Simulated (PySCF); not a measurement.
# SiH4Se (SMILES [SiH3][SeH]) at BP86/aug-cc-pVDZ

What is the vertical singlet–triplet gap of SiH4Se at BP86/aug-cc-pVDZ? 

The calculation is run with PySCF 2.14.0.

## Step 1: Starting point

SiH4Se: 6 atoms, total charge 0, spin state singlet. SMILES: `[SiH3][SeH]`. The coordinates come from a PBE0-D4/def2-TZVP relaxation.

Bond lengths: Si1–Se2 2.279 Å, Si1–H3 1.484 Å, Si1–H4 1.483 Å, Si1–H5 1.484 Å, Se2–H6 1.469 Å. Angles: Si1–Se2–H6 93.0°, Se2–Si1–H3 111.5°, Se2–Si1–H4 104.9°, Se2–Si1–H5 111.4°, H3–Si1–H4 110.0°, H3–Si1–H5 109.1°, H4–Si1–H5 110.0°.

## Step 2: A single-point energy at BP86/aug-cc-pVDZ

Input file calc.py:

```python
from pyscf import gto, dft

mol = gto.M(
    atom=[
    ('Si', (-0.244700, -0.234500, -0.474600)),
    ('Se', (0.898700, -0.252100, 1.496900)),
    ('H', (-1.605500, 0.334200, -0.308700)),
    ('H', (-0.336900, -1.659600, -0.873400)),
    ('H', (0.479900, 0.537800, -1.514300)),
    ('H', (0.850600, 1.210300, 1.627900)),
],
    max_memory=1860,
    basis='aug-cc-pvdz',
    verbose=3,
)

mf = dft.RKS(mol)
mf.xc = 'bp86'
mf.conv_tol = 1e-10
mf.grids.level = 0
mf.kernel()
if not mf.converged:
    mf = mf.newton().run(mf.mo_coeff, mf.mo_occ)

etot = mf.e_tot
print('E(%s) = %.9f' % ('BP86', etot))
```

On the command line:

```sh
$ OMP_NUM_THREADS=1 python calc.py
```

What it wrote:

```text
converged SCF energy = -2693.71148840156
E(BP86) = -2693.711488402
```

It took 2.6 s on 1 thread of Arm Neoverse V1, shared host; peak memory 0.23 GiB.

## Step 3: The triplet

Input file job.py:

```python
from pyscf import gto, dft

molecule = gto.M(
    atom='''
Si      -0.244700      -0.234500      -0.474600
Se       0.898700      -0.252100       1.496900
H       -1.605500       0.334200      -0.308700
H       -0.336900      -1.659600      -0.873400
H        0.479900       0.537800      -1.514300
H        0.850600       1.210300       1.627900
''',
    verbose=4,
    spin=2,
    max_memory=1860,
    basis='aug-cc-pvdz',
)

ks = dft.UKS(molecule, xc='bp86')
ks.conv_tol = 1e-10
ks.grids.level = 0
ks.kernel()
if not ks.converged:
    ks = ks.newton().run(ks.mo_coeff, ks.mo_occ)

e_final = ks.e_tot
print('E = %.10f Eh' % e_final)
```

On the command line:

```sh
$ OMP_NUM_THREADS=1 python job.py
```

What it wrote:

```text
PySCF version 2.14.0

[INPUT] num. atoms = 6
[INPUT] num. electrons = 52
[INPUT] charge = 0
[INPUT] spin (= nelec alpha-beta = 2S) = 2
[INPUT] symmetry False subgroup None
[INPUT] Mole.unit = angstrom
[INPUT] Symbol           X                Y                Z      unit          X                Y                Z       unit  Magmom
[INPUT]  1 Si    -0.244700000000  -0.234500000000  -0.474600000000 AA   -0.462415982681  -0.443140776211  -0.896864018719 Bohr   0.0
[INPUT]  2 Se     0.898700000000  -0.252100000000   1.496900000000 AA    1.698296868147  -0.476399956003   2.828731035861 Bohr   0.0
[INPUT]  3 H     -1.605500000000   0.334200000000  -0.308700000000 AA   -3.033955292989   0.631546470830  -0.583358454653 Bohr   0.0
[INPUT]  4 H     -0.336900000000  -1.659600000000  -0.873400000000 AA   -0.636648731366  -3.136189476328  -1.650486797195 Bohr   0.0
[INPUT]  5 H      0.479900000000   0.537800000000  -1.514300000000 AA    0.906879567179   1.016294709791  -2.861612270429 Bohr   0.0
[INPUT]  6 H      0.850600000000   1.210300000000   1.627900000000 AA    1.607401041555   2.287135528561   3.076285158179 Bohr   0.0

nuclear repulsion = 158.937978849217
number of shells = 37
number of NR pGTOs = 180
number of NR cGTOs = 99
basis = aug-cc-pvdz
ecp = {}

******** <class 'pyscf.dft.uks.UKS'> ********
method = UKS
initial guess = minao
damping factor = 0
level_shift factor = 0
DIIS = <class 'pyscf.scf.diis.CDIIS'>
diis_start_cycle = 1
diis_space = 8
diis_damp = 0
SCF conv_tol = 1e-10
SCF conv_tol_grad = None
SCF max_cycles = 50
direct_scf = True
direct_scf_tol = 1e-13
number electrons alpha = 27  beta = 25
XC library pyscf.dft.libxc version 7.0.0
    S. Lehtola, C. Steigemann, M. J.T. Oliveira, and M. A.L. Marques.,  SoftwareX 7, 1–5 (2018)
XC functionals = bp86
    A. D. Becke.,  Phys. Rev. A 38, 3098 (1988)
    J. P. Perdew.,  Phys. Rev. B 33, 8822 (1986)
radial grids:
    Treutler-Ahlrichs [JCP 102, 346 (1995); DOI:10.1063/1.469408] (M4) radial grids

becke partition: Becke, JCP 88, 2547 (1988); DOI:10.1063/1.454033
pruning grids: <function nwchem_prune>
grids dens level: 0
symmetrized grids: False
atomic radii adjust function: <function treutler_atomic_radii_adjust>
small_rho_cutoff = 0
Set gradient conv threshold to 1e-05
tot grids = 6552
init E= -2692.80388735509
[... the frontier-level lines of each cycle are left out ...]


cycle= 1 E= -2693.50952280831  delta_E= -0.706  |g|= 0.139  |ddm|= 2.25


cycle= 2 E= -2693.23508304715  delta_E= 0.274  |g|= 0.492  |ddm|=  3.3


cycle= 3 E= -2693.52195143105  delta_E= -0.287  |g|= 0.101  |ddm|= 1.11


cycle= 4 E= -2693.5186507885  delta_E= 0.0033  |g|= 0.099  |ddm|= 3.23


cycle= 5 E= -2693.52720175341  delta_E= -0.00855  |g|= 0.0761  |ddm|= 3.16


cycle= 6 E= -2693.53033650724  delta_E= -0.00313  |g|= 0.0536  |ddm|= 0.126


cycle= 7 E= -2693.5333794396  delta_E= -0.00304  |g|= 0.0202  |ddm|= 0.331


cycle= 8 E= -2693.53384774713  delta_E= -0.000468  |g|= 0.00431  |ddm|= 0.183


cycle= 9 E= -2693.5338718976  delta_E= -2.42e-05  |g|= 0.00128  |ddm|= 0.0565


cycle= 10 E= -2693.53388072871  delta_E= -8.83e-06  |g|= 0.00324  |ddm|= 0.165


cycle= 11 E= -2693.53388077057  delta_E= -4.19e-08  |g|= 0.00325  |ddm|= 0.00195


cycle= 12 E= -2693.53388292618  delta_E= -2.16e-06  |g|= 0.00305  |ddm|= 0.00757


cycle= 13 E= -2693.53390774634  delta_E= -2.48e-05  |g|= 0.00124  |ddm|= 0.296


cycle= 14 E= -2693.53390927914  delta_E= -1.53e-06  |g|= 0.000386  |ddm|= 0.0251


cycle= 15 E= -2693.53390975129  delta_E= -4.72e-07  |g|= 9.8e-05  |ddm|= 0.0475


cycle= 16 E= -2693.533909771  delta_E= -1.97e-08  |g|= 2.64e-05  |ddm|= 0.00784


cycle= 17 E= -2693.53390977192  delta_E= -9.2e-10  |g|= 4.29e-06  |ddm|= 0.00162


cycle= 18 E= -2693.53390977195  delta_E= -2.86e-11  |g|= 2.43e-06  |ddm|= 0.000536


Extra cycle  E= -2693.53390977191  delta_E= 4.59e-11  |g|= 7.26e-06  |ddm|= 0.000202
converged SCF energy = -2693.53390977191  <S^2> = 2.0026573  2S+1 = 3.001771
E = -2693.5339097719 Eh
```

It took 3.9 s on 1 thread of Arm Neoverse V1, shared host; peak memory 0.24 GiB.

## Step 4: Summary of results

At BP86/aug-cc-pVDZ:

| quantity | value |
| --- | --- |
| singlet: total energy | -2693.71149 Eh |
| singlet: dipole moment | 0.84 D |
| singlet: HOMO energy | -6.04 eV |
| singlet: LUMO energy | -1.19 eV |
| singlet: HOMO–LUMO gap | 4.85 eV |
| triplet: total energy | -2693.53391 Eh |
| triplet: dipole moment | 1.69 D |
| triplet: HOMO energy (highest over α and β) | -2.20 eV |
| triplet: ⟨S²⟩ | 2.003 |
| vertical energy of the triplet above the singlet | 4.832 eV |

In words: At this shape the triplet lies 4.83 eV (111 kcal/mol) above the singlet. Mulliken charges (singlet) run from -0.77 on Si1 to +0.32 on H3; in a basis this large or diffuse they mean little. Mulliken charges (triplet) run from -0.72 on Si1 to +0.33 on H4; in a basis this large or diffuse they mean little.
